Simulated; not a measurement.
BiTeBr: the effect of functional

BiTeBr:

```xyz
3
Lattice="4.2216 0.0000 0.0000 -2.1108 3.6561 0.0000 0.0000 0.0000 6.6688" Properties=species:S:1:pos:R:3 pbc="T T T"
Bi    0.0000    0.0000    0.0410
Te    0.0000    2.4374    1.7401
Br    2.1108    1.2187    4.8877
```

The cell is a database's computed one.

The cell isn't the ideal one: volume scaled by 0.94.

Alike in all runs:

```yaml
Program: an electronic-structure code
Task: single point
Potentials_or_basis: all-electron LAPW, scalar-relativistic
Cutoff: 205 eV (chosen from the basis error)
Basis_error_allowed: 0.002 eV/atom
k_mesh: 7 × 7 × 4
Occupations: fermi-dirac, width 0.05 eV
Spin: no spin polarisation
```

```tsv
functional	gap on the mesh (eV)	pressure (GPa)	largest force (eV/Å)
LDA	1.15	0.3	0.37
PBEsol	?	?	?
r2SCAN	1.58	3.2	0.54
```

What does the run with functional PBEsol give?

gap on the mesh 1.22 eV; pressure 1.6 GPa; largest force 0.49 eV/Å.

Caveats: spin-orbit coupling is left out, which as a rule narrows the gap of such compounds by several tenths of an eV; an odd mesh through Γ misses points on the zone boundary, where band edges often lie; this functional lacks dispersion, which binds the layers, so the pressure and a relaxed spacing across them are unreliable (some runs).

Wall time of the runs with 3 atoms in the input: LDA single point, 25 s; PBEsol single point, 27 s; r2SCAN single point, 32 s. They ran on 2 threads of AMD EPYC 7R43 (Zen 3). This isn't a like-for-like benchmark. The hosts were shared, so the times are rough. The program was a development build.
